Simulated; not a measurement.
# WBr2: a trial structure relaxed, part 2 of 3

Where does WBr2 go from the start given, structure listed in a database for this formula (Cmce, No. 64)?

DFT PBE, scalar-relativistic, plane waves, PAW.

### Step 3. Full relaxation

input.yaml reads:

```yaml
crystal:
  lattice:
    - [7.7300931739, -5.9931569338, 0.0]
    - [7.7300931739, 5.9931569338, 0.0]
    - [0.0, 0.0, 11.98277197]
  atoms:
    - { symbol: W, position: [0.93118621, 0.06881379, 0.86116535] }
    - { symbol: W, position: [0.56881379, 0.43118621, 0.36116535] }
    - { symbol: W, position: [0.43118621, 0.56881379, 0.63883465] }
    - { symbol: W, position: [0.06881379, 0.93118621, 0.13883465] }
    - { symbol: W, position: [0.13890991, 0.86109009, 0.93120172] }
    - { symbol: W, position: [0.36109009, 0.63890991, 0.43120172] }
    - { symbol: W, position: [0.63890991, 0.36109009, 0.56879828] }
    - { symbol: W, position: [0.86109009, 0.13890991, 0.06879828] }
    - { symbol: W, position: [0.6205289, 0.6205289, 0.5] }
    - { symbol: W, position: [0.8794711, 0.8794711, 0.0] }
    - { symbol: W, position: [0.3794711, 0.3794711, 0.5] }
    - { symbol: W, position: [0.1205289, 0.1205289, 0.0] }
    - { symbol: Br, position: [0.34624597, 0.65375403, 0.84627902] }
    - { symbol: Br, position: [0.15375403, 0.84624597, 0.34627902] }
    - { symbol: Br, position: [0.84624597, 0.15375403, 0.65372098] }
    - { symbol: Br, position: [0.65375403, 0.34624597, 0.15372098] }
    - { symbol: Br, position: [0.7864044, 0.7864044, 0.5] }
    - { symbol: Br, position: [0.7135956, 0.7135956, 0.0] }
    - { symbol: Br, position: [0.2135956, 0.2135956, 0.5] }
    - { symbol: Br, position: [0.2864044, 0.2864044, 0.0] }
    - { symbol: Br, position: [0.66986314, 0.08930389, 0.92882975] }
    - { symbol: Br, position: [0.83013686, 0.41069611, 0.42882975] }
    - { symbol: Br, position: [0.41069611, 0.83013686, 0.57117025] }
    - { symbol: Br, position: [0.08930389, 0.66986314, 0.07117025] }
    - { symbol: Br, position: [0.04887627, 0.19150476, 0.20983008] }
    - { symbol: Br, position: [0.45112373, 0.30849524, 0.70983008] }
    - { symbol: Br, position: [0.30849524, 0.45112373, 0.29016992] }
    - { symbol: Br, position: [0.19150476, 0.04887627, 0.79016992] }
    - { symbol: Br, position: [0.95112373, 0.80849524, 0.79016992] }
    - { symbol: Br, position: [0.54887627, 0.69150476, 0.29016992] }
    - { symbol: Br, position: [0.69150476, 0.54887627, 0.70983008] }
    - { symbol: Br, position: [0.80849524, 0.95112373, 0.20983008] }
    - { symbol: Br, position: [0.91069611, 0.33013686, 0.92882975] }
    - { symbol: Br, position: [0.58930389, 0.16986314, 0.42882975] }
    - { symbol: Br, position: [0.16986314, 0.58930389, 0.57117025] }
    - { symbol: Br, position: [0.33013686, 0.91069611, 0.07117025] }
basis:
  ecutwfc: 420
kpoints:
  mp_grid: { grid: [4, 4, 4] }
hamiltonian:
  xc: pbe
scf:
  occupations: { method: gaussian, width: 0.02 }
output:
  forces: true
  stress: true
  eigenvalues: true
relax:
  adjacent_minimum: "off"
  f_tol: 0.01
  max_steps: 80
  cell: { stress_tol: 0.05 }
```

Launch:

```console
> dft run input.yaml --threads 4 --pin off --max-ram 10240MiB --backend cpu --events-out ev --progress --plain --runs-dir out
```

The program printed:

```text
Warning: RAYON_NUM_THREADS=4 ignored (pool sized by the plan → 4); use --threads N
Engine: dft, aarch64-unknown-linux-gnu
Pseudopotentials: kind: paw
Pseudopotential: W, paw, valence charge 14, recommended cutoff 420 eV (normal), W.paw
Pseudopotential: Br, paw, valence charge 7, recommended cutoff 420 eV (normal), Br.paw
Functional definition: PBE
  parameter kappa = 0.804
  parameter beta = 0.06672455060314922
  exchange = pbe_x(kappa = kappa, mu = beta*pi^2/3)
  correlation = pbe_c(beta = beta)
Crystal: 36 atoms, lattice volume = 1110.268 Å³
Basis set: ecut = 420 eV, 21753 PW (Γ), exchange–correlation on 144×144×162 points (8 copies of the dense FFT grid, shifted against one another)
Bands: 204, of which v1, the nominal top of the filled ones, is band 168 counted from 1 (167 counted from 0)
Symmetry: 8 space group operations
Space group: Cmce (ITA 64), of the structure as read, at distance tolerance 1.0e-4 Å
k-points: 21 of 64
Non-local potential: W, projectors of the file, l = 0: 3, l = 1: 2, l = 2: 2, l = 3: 1
Non-local potential: Br, projectors of the file, l = 0: 2, l = 1: 2, l = 2: 2
PAW form: soft (Blöchl's): semilocal exchange-correlation on the pseudo side does not see the compensation charge
PAW one-centre angular grid: W, 590 points (default); XC on 64 Gauss nodes
PAW one-centre angular grid: Br, 110 points (default); XC on 64 Gauss nodes
Initial density: superposition of atomic densities (neutral atoms: chi_scale 0, normalization atom), corrected by the library's trained network
Initial wavefunctions: pseudopotential atomic-orbital guess
Functional: x = pbe(κ = 0.804, μ = 0.2195149727645171), c = pbe(β = 0.06672455060314922)
SCF iter   1: F=—  HF=-191431.735140 eV  |F-HF|=—  |Δ(HF+E_count)|=         —  Δρ=5.70e-3  dr2=9.55e-1  ethr=1.77e-3  ⟨swp⟩=7.0  Hψ=18873  notcnv=0
preconditioner: auto → Resta (q_TF=auto, 2.236 Å⁻¹)  ε∞=5.0  [insulator: Δε(μ)=2.463 eV  Ē_g=8.587 eV  σ=0.020 eV  W_gap=1.00  n_scr=208 (ndim 8)  ℏωp=17.3 eV  f_vac=0.171  D(μ)=0.00/eV (n_scr^D=0)  ε∞_Penn≈5.0]
SCF iter   2: F=—  HF=-191431.635679 eV  |F-HF|=—  |Δ(HF+E_count)|=   9.95e-2  Δρ=2.89e-3  dr2=1.26e-1  ethr=2.84e-4  ⟨swp⟩=2.0  Hψ=7107  notcnv=0  defer=579
SCF iter   3: F=—  HF=-191431.648697 eV  |F-HF|=—  |Δ(HF+E_count)|=   1.30e-2  Δρ=1.24e-3  dr2=3.96e-2  ethr=3.76e-5  ⟨swp⟩=3.2  Hψ=6026  notcnv=0  defer=579
SCF iter   4: F=—  HF=-191431.657012 eV  |F-HF|=—  |Δ(HF+E_count)|=   8.31e-3  Δρ=9.27e-4  dr2=2.80e-2  ethr=1.18e-5  ⟨swp⟩=3.5  Hψ=5980  notcnv=0  defer=579
SCF iter   5: F=—  HF=-191431.657216 eV  |F-HF|=—  |Δ(HF+E_count)|=   2.04e-4  Δρ=3.05e-4  dr2=2.54e-3  ethr=8.34e-6  ⟨swp⟩=2.3  Hψ=5894  notcnv=0  defer=581
SCF iter   6: F=—  HF=-191431.659233 eV  |F-HF|=—  |Δ(HF+E_count)|=   2.02e-3  Δρ=9.45e-5  dr2=2.10e-4  ethr=7.57e-7  ⟨swp⟩=2.1  Hψ=6133  notcnv=0  defer=581
SCF iter   7: F=—  HF=-191431.659444 eV  |F-HF|=—  |Δ(HF+E_count)|=   2.11e-4  Δρ=2.70e-5  dr2=1.63e-5  ethr=6.25e-8  ⟨swp⟩=2.0  Hψ=6103  notcnv=0  defer=581
SCF iter   8: F=—  HF=-191431.660967 eV  |F-HF|=—  |Δ(HF+E_count)|=   1.52e-3  Δρ=2.26e-5  dr2=1.53e-5  ethr=4.86e-9  ⟨swp⟩=2.0  Hψ=6165  notcnv=0  defer=581
SCF iter   9: F=—  HF=-191431.660966 eV  |F-HF|=—  |Δ(HF+E_count)|=   1.25e-6  Δρ=9.16e-6  dr2=2.12e-6  ethr=4.56e-9  ⟨swp⟩=2.0  Hψ=5699  notcnv=0  defer=581
SCF iter  10: F=—  HF=-191431.660966 eV  |F-HF|=—  |Δ(HF+E_count)|=   4.58e-7  Δρ=2.31e-6  dr2=1.28e-7  ethr=6.32e-10  ⟨swp⟩=2.0  Hψ=5716  notcnv=0  defer=581
SCF iter  11: F=-191431.660966 eV  HF=-191431.660966 eV  |F-HF|=1.40e-9  |Δ(HF+E_count)|=   1.11e-7  Δρ=6.04e-7  dr2=1.17e-8  ethr=2.98e-11  ⟨swp⟩=12.0  Hψ=20299  notcnv=0
SCF 1 converged in 11 iterations: F = -191431.660966 eV  dr2 = 1.17e-8
relax step   1: F+E_penalty+E_count = -191431.66096640 eV  Δ(F+E_penalty+E_count) = +0.000e0 eV  max|allowed force component| = 3.981e-1 eV/Å  Δτ_max = 0.0000 Å  P = +1.029 GPa  Ω = 1110.268 Å³  (11 SCF iters, dr2 threshold 1.00e-7 eV, accepted)
[... from here on, the SCF cycles and remarks between the steps are left out ...]
relax step   2: F+E_penalty+E_count = -191431.65493894 eV  Δ(F+E_penalty+E_count) = +6.027e-3 eV  max|allowed force component| = 8.446e-1 eV/Å  Δτ_max = 0.0990 Å  P = -0.990 GPa  Ω = 1191.966 Å³  energy of the carried Pulay correction = -9.615e-3 eV  (10 SCF iters, dr2 threshold 3.60e-6 eV, accepted)
relax step   3: F+E_penalty+E_count = -191431.81821484 eV  Δ(F+E_penalty+E_count) = -1.633e-1 eV  max|allowed force component| = 1.028e-1 eV/Å  Δτ_max = 0.0384 Å  P = -0.072 GPa  Ω = 1181.927 Å³  energy of the carried Pulay correction = -8.471e-3 eV  (7 SCF iters, dr2 threshold 3.60e-6 eV, accepted)
relax step   4: F+E_penalty+E_count = -191431.84157477 eV  Δ(F+E_penalty+E_count) = -2.336e-2 eV  max|allowed force component| = 3.436e-2 eV/Å  Δτ_max = 0.1110 Å  P = +0.028 GPa  Ω = 1212.950 Å³  energy of the carried Pulay correction = -1.198e-2 eV  (8 SCF iters, dr2 threshold 6.61e-7 eV, accepted)
relax step   5: F+E_penalty+E_count = -191431.82563620 eV  Δ(F+E_penalty+E_count) = +1.594e-2 eV  max|allowed force component| = 1.759e-1 eV/Å  Δτ_max = 0.0108 Å  P = -0.293 GPa  Ω = 1215.575 Å³  energy of the carried Pulay correction = -1.227e-2 eV  (8 SCF iters, dr2 threshold 7.38e-8 eV, rejected (line search))
relax step   6: F+E_penalty+E_count = -191431.84418331 eV  Δ(F+E_penalty+E_count) = -2.609e-3 eV  max|allowed force component| = 1.106e-2 eV/Å  Δτ_max = 0.0071 Å  P = -0.010 GPa  Ω = 1212.898 Å³  energy of the carried Pulay correction = -1.197e-2 eV  (11 SCF iters, accepted)
relax step   7: F+E_penalty+E_count = -191431.84476000 eV  Δ(F+E_penalty+E_count) = -5.767e-4 eV  max|allowed force component| = 1.419e-3 eV/Å  Δτ_max = 0.0224 Å  P = +0.001 GPa  Ω = 1219.067 Å³  energy of the carried Pulay correction = -1.266e-2 eV  (11 SCF iters, dr2 threshold 7.65e-9 eV, accepted)
relax step   8: F+E_penalty+E_count = -191431.84454617 eV  Δ(F+E_penalty+E_count) = +2.138e-4 eV  max|allowed force component| = 7.109e-4 eV/Å  Δτ_max = 0.0111 Å  P = +0.002 GPa  Ω = 1222.400 Å³  energy of the carried Pulay correction = -1.303e-2 eV  (11 SCF iters, accepted)
relax step   9: F+E_penalty+E_count = -191431.85707190 eV  Δ(F+E_penalty+E_count) = -1.253e-2 eV  max|allowed force component| = 1.120e-3 eV/Å  Δτ_max = 0.0000 Å  P = -0.000 GPa  Ω = 1222.400 Å³  stress off target by 4.53e-3 GPa  SCF on the basis re-selected at this cell (its energy is not comparable with the rows above)  (8 SCF iters)
basis re-selected at this cell: Δ(F+E_penalty+E_count) = -1.253e-2 eV, ΔP = -0.003 GPa vs the last step (what re-selecting the basis moved, of the pressure what is left beyond the Pulay correction that the steps carried, after the strain that the cell walked since its last selection, with what the two solves' SCF thresholds leave and, on support functions, any second-order correction that the steps lacked; it is no measure of the basis error at this ecutwfc). The dense FFT grid was sized anew with the basis: this SCF ran on 72×72×90 points, the steps before it on 72×72×81, so part of this shift can come from that change (see relax.cell in the input reference). This SCF's stress stands 4.53e-3 GPa from its target on what of the cell is left free (relax.cell.stress_tol is 5.00e-2 GPa) and its largest allowed force component is 1.12e-3 eV/Å (relax.f_tol is 1.00e-2 eV/Å): within both
SCF converged after 8 iterations
Free energy (F): -191431.857072 eV
Harris-Foulkes:  -191431.857072 eV  (|F-HF|=1.46e-10)
Internal energy: -191431.857072 eV  (E = F + TS)
E sigma→0 (E₀):  -191431.857072 eV
Fermi energy:    5.326417 eV
--- Per-component energies (eV) ---
  E_band       = -4376.980384
  E_kinetic    = 8609.410669
  E_local      = -45166.382628  (includes V_loc(G=0)·N_el)
  E_nonlocal   = 1712.297532
  E_hartree    = 18795.475628
  E_xc         = -9535.199199
  E_vxc        = -5331.726891  (∫ρ·V_xc dr)
  E_paw        = -156680.329941  (= ΣΔE_a)
  E_vpaw       = -1791.528532  (= ΣTr[D̂ρ^β])
  E_aug_tail   = -0.000715  (compensation charges beyond the density's cutoff)
  E_ewald      = -9167.128417
  E_smearing   = -0.000000  (= −TS)
  E_closure    = -0.000000  (closes the sum)
  Σ components = -191431.857072   (vs F -191431.857072, Δ=0.00e0)
--- Forces (eV/Å), atoms counted from 1 ---
  atom   1  W      0.00000000    -0.00083795     0.00087168
  atom   2  W      0.00000000     0.00083795     0.00087168
  atom   3  W      0.00000000    -0.00083795    -0.00087168
  atom   4  W      0.00000000     0.00083795    -0.00087168
  atom   5  W     -0.00000000     0.00078960     0.00063572
  atom   6  W     -0.00000000    -0.00078960     0.00063572
  atom   7  W      0.00000000     0.00078960    -0.00063572
  atom   8  W      0.00000000    -0.00078960    -0.00063572
  atom   9  W     -0.00112001    -0.00000000    -0.00000000
  atom  10  W      0.00112001     0.00000000     0.00000000
  atom  11  W      0.00112001     0.00000000     0.00000000
  atom  12  W     -0.00112001    -0.00000000    -0.00000000
  atom  13  Br     0.00000000    -0.00011636     0.00016981
  atom  14  Br     0.00000000     0.00011636     0.00016981
  atom  15  Br     0.00000000    -0.00011636    -0.00016981
  atom  16  Br    -0.00000000     0.00011636    -0.00016981
  atom  17  Br     0.00024041    -0.00000000    -0.00000000
  atom  18  Br    -0.00024041    -0.00000000     0.00000000
  atom  19  Br    -0.00024041    -0.00000000     0.00000000
  atom  20  Br     0.00024041    -0.00000000    -0.00000000
  atom  21  Br     0.00007720    -0.00034916     0.00010779
  atom  22  Br    -0.00007720     0.00034916     0.00010779
  atom  23  Br    -0.00007720    -0.00034916    -0.00010779
  atom  24  Br     0.00007720     0.00034916    -0.00010779
  atom  25  Br     0.00004023    -0.00013905    -0.00031971
  atom  26  Br    -0.00004023     0.00013905    -0.00031971
  atom  27  Br    -0.00004023    -0.00013905     0.00031971
  atom  28  Br     0.00004023     0.00013905     0.00031971
  atom  29  Br    -0.00004023     0.00013905     0.00031971
  atom  30  Br     0.00004023    -0.00013905     0.00031971
  atom  31  Br     0.00004023     0.00013905    -0.00031971
  atom  32  Br    -0.00004023    -0.00013905    -0.00031971
  atom  33  Br    -0.00007720    -0.00034916     0.00010779
  atom  34  Br     0.00007720     0.00034916     0.00010779
  atom  35  Br     0.00007720    -0.00034916    -0.00010779
  atom  36  Br    -0.00007720     0.00034916    -0.00010779
  max |Σ_I F_I| component: 9.11e-18 eV/Å
--- Stress (GPa, compression-positive) ---
        0.004528       0.000000      -0.000000
        0.000000      -0.002830       0.000000
       -0.000000       0.000000      -0.002948
  P = ⅓ Tr σ = -0.0004 GPa (-0.004 kbar)
--- Band table (eV; the first three rows and the last of 21) ---
  k-point 0: bands = ["-69.2447", "-69.2447", "-69.1554", "-69.1554", "-69.1534", "-69.1534", "-69.1530", "-69.1530", "-69.1102", "-69.1102", "-69.1074", "-69.1074", "-34.0774", "-34.0769", "-33.8859", "-33.8857", "-33.8853", "-33.8851", "-33.8597", "-33.8597", "-33.8572", "-33.8572", "-33.8389", "-33.8389", "-33.8386", "-33.8386", "-33.4369", "-33.4368", "-33.4366", "-33.4366", "-33.4171", "-33.4171", "-33.1672", "-33.1672", "-33.1603", "-33.1603", "-33.1600", "-33.1600", "-33.1158", "-33.1156", "-33.1152", "-33.1149", "-33.0925", "-33.0915", "-33.0842", "-33.0842", "-33.0711", "-33.0708", "-11.9816", "-11.9060", "-11.5895", "-11.5831", "-11.5573", "-11.5540", "-11.5314", "-11.5305", "-11.5106", "-11.4981", "-11.4432", "-11.4406", "-11.4354", "-11.3866", "-11.3855", "-11.3826", "-10.3226", "-10.3039", "-10.3038", "-10.3020", "-9.2421", "-9.2403", "-9.2375", "-9.2372", "-2.2846", "-2.1717", "-1.6379", "-1.6258", "-1.5465", "-1.4692", "-1.4566", "-1.4271", "-1.4045", "-1.3142", "-1.2979", "-1.2937", "-1.2318", "-1.2129", "-0.9462", "-0.9451", "-0.8774", "-0.8746", "-0.7810", "-0.7684", "-0.6357", "-0.4304", "-0.4238", "-0.4121", "-0.3430", "-0.2785", "-0.2738", "-0.0766", "0.1026", "0.1329", "0.1425", "0.1463", "0.1562", "0.1682", "0.2580", "0.2651", "0.5676", "0.6189", "0.6573", "0.6869", "0.7096", "0.7448", "0.7724", "0.7865", "0.8068", "0.8139", "0.8147", "0.8197", "0.9486", "1.0959", "1.1096", "1.2428", "1.2475", "1.4400", "1.4840", "1.5394", "1.5565", "1.5604", "1.6911", "1.6931", "1.8680", "2.0598", "2.1111", "2.1155", "2.1566", "2.2432", "2.4181", "2.4374", "2.4798", "2.4909", "2.6177", "2.6719", "2.7872", "2.9193", "2.9338", "2.9353", "2.9886", "3.0240", "3.0685", "3.2445", "3.3418", "3.4052", "3.4649", "3.5098", "3.5217", "3.6125", "3.6900", "3.8344", "3.8984", "3.9107", "3.9498", "4.0220", "4.0432", "4.0525", "4.0773", "4.0846", "6.5767", "6.6338", "6.7534", "6.7888", "6.8831", "6.9090", "6.9266", "7.0015", "7.0325", "7.0581", "7.0910", "7.0920", "7.1148", "7.1162", "7.1370", "7.1979", "7.3131", "7.3195", "7.3438", "7.3534", "7.3836", "7.4598", "7.4857", "7.4920", "7.5057", "7.5142", "7.5675", "7.5713", "7.6211", "7.7139", "7.7512", "7.7558", "7.7695", "7.7698", "7.8648", "7.8932"]
[... 3 lines left out ...]
--- Relaxed structure (8 steps of the walk, 7 accepted, 1 SCFs on fresh bases) ---
  F+E_penalty+E_count = -191431.85707190 eV   max|allowed force component| = 1.120e-3 eV/Å   (the final SCF, on the basis selected at the relaxed cell)
  cell:  # Å, volume = 1222.4000 Å³
    - [8.299334531806648, -6.067733353235211, -3.712442658947096e-17]
    - [8.299334531806648, 6.067733353235211, -3.712442658947095e-17]
    - [-5.754827637015363e-17, 7.737832149452445e-33, 12.137062416889277]
  atoms:
    - { symbol: W, position: [0.928416738574473, 0.0715832614255269, 0.8636071091967634] }
    - { symbol: W, position: [0.571583261425527, 0.42841673857447304, 0.3636071091967634] }
    - { symbol: W, position: [0.42841673857447304, 0.571583261425527, 0.6363928908032365] }
    - { symbol: W, position: [0.0715832614255269, 0.928416738574473, 0.13639289080323655] }
    - { symbol: W, position: [0.13642494660154664, 0.8635750533984534, 0.9284570867148095] }
    - { symbol: W, position: [0.36357505339845325, 0.6364249466015468, 0.4284570867148096] }
    - { symbol: W, position: [0.6364249466015468, 0.36357505339845325, 0.5715429132851904] }
    - { symbol: W, position: [0.8635750533984534, 0.13642494660154664, 0.07154291328519044] }
    - { symbol: W, position: [0.6130493347314472, 0.6130493347314472, 0.49999999999999994] }
    - { symbol: W, position: [0.8869506652685529, 0.8869506652685529, -5.346852586730817e-19] }
    - { symbol: W, position: [0.38695066526855293, 0.38695066526855293, 0.49999999999999994] }
    - { symbol: W, position: [0.1130493347314471, 0.1130493347314471, 5.366959271286882e-19] }
    - { symbol: Br, position: [0.3409939538511671, 0.659006046148833, 0.8409738713628645] }
    - { symbol: Br, position: [0.159006046148833, 0.840993953851167, 0.3409738713628644] }
    - { symbol: Br, position: [0.840993953851167, 0.159006046148833, 0.6590261286371356] }
    - { symbol: Br, position: [0.659006046148833, 0.3409939538511671, 0.15902612863713556] }
    - { symbol: Br, position: [0.7681123211156383, 0.7681123211156383, 0.49999999999999994] }
    - { symbol: Br, position: [0.7318876788843618, 0.7318876788843618, -1.3090834518346751e-18] }
    - { symbol: Br, position: [0.23188767888436185, 0.23188767888436185, 0.49999999999999994] }
    - { symbol: Br, position: [0.26811232111563815, 0.26811232111563815, 1.3110941202902811e-18] }
    - { symbol: Br, position: [0.6790471889583998, 0.09675193221059669, 0.9344407047316854] }
    - { symbol: Br, position: [0.8209528110416003, 0.40324806778940336, 0.4344407047316852] }
    - { symbol: Br, position: [0.40324806778940336, 0.8209528110416003, 0.5655592952683147] }
    - { symbol: Br, position: [0.09675193221059669, 0.6790471889583998, 0.06555929526831474] }
    - { symbol: Br, position: [0.04648534326290443, 0.17765994951688047, 0.2088484016591908] }
    - { symbol: Br, position: [0.4535146567370956, 0.3223400504831196, 0.7088484016591907] }
    - { symbol: Br, position: [0.32234005048311953, 0.45351465673709557, 0.2911515983408092] }
    - { symbol: Br, position: [0.17765994951688047, 0.04648534326290443, 0.7911515983408091] }
    - { symbol: Br, position: [0.9535146567370957, 0.8223400504831196, 0.7911515983408091] }
    - { symbol: Br, position: [0.5464853432629044, 0.6776599495168805, 0.2911515983408092] }
    - { symbol: Br, position: [0.6776599495168805, 0.5464853432629044, 0.7088484016591907] }
    - { symbol: Br, position: [0.8223400504831196, 0.9535146567370957, 0.20884840165919075] }
    - { symbol: Br, position: [0.9032480677894033, 0.3209528110416004, 0.9344407047316854] }
    - { symbol: Br, position: [0.5967519322105967, 0.17904718895839972, 0.4344407047316852] }
    - { symbol: Br, position: [0.17904718895839972, 0.5967519322105967, 0.5655592952683147] }
    - { symbol: Br, position: [0.3209528110416004, 0.9032480677894033, 0.06555929526831475] }
```

Wall time 40 min (4 threads of Arm Neoverse N1, shared host); peak memory 6.6 GiB.

The steps of the relaxation:

| step | energy from step 1 (eV/cell) | largest force component (eV/Å) | pressure (GPa) | volume (Å³) |
| --- | --- | --- | --- | --- |
| 1 | 0.0000 | 0.3981 | 1.03 | 1110.27 |
| 2 | 0.0060 | 0.8446 | -0.99 | 1191.97 |
| 3 | -0.1572 | 0.1028 | -0.07 | 1181.93 |
| 4 | -0.1806 | 0.0344 | 0.03 | 1212.95 |
| 5 | -0.1647 | 0.1759 | -0.29 | 1215.58 |
| 6 | -0.1832 | 0.0111 | -0.01 | 1212.90 |
| 7 | -0.1838 | 0.0014 | 0.00 | 1219.07 |
| 8 | -0.1836 | 0.0007 | 0.00 | 1222.40 |
| 9 | -0.1961 | 0.0011 | 0.00 | 1222.40 |

Step 1 is the start. Step 9 repeats the geometry before it on a plane-wave basis chosen anew for that cell, so its energy need not be comparable with the rows above. Step 5 was tried and not accepted.

|  | before | after | change |
| --- | --- | --- | --- |
| a (Å) | 9.781 | 10.281 | +5.1 % |
| b (Å) | 9.781 | 10.281 | +5.1 % |
| c (Å) | 11.983 | 12.137 | +1.3 % |
| γ (°) | 75.57 | 72.34 | -4.3 % |
| volume (Å³/atom) | 30.84 | 33.96 | +10.1 % |
| shortest distance (Å) | 2.564 | 2.574 | +0.4 % |
| space group (0.01 Å) | Cmce | Cmce | same |

The end holds layers, chains or molecules that no bond joins, and this functional has no dispersion term, so the space between them comes out too large.

The run keeps the 8 symmetry operations of the start, so it could not have lowered the symmetry.

[end of part 2 of 3]
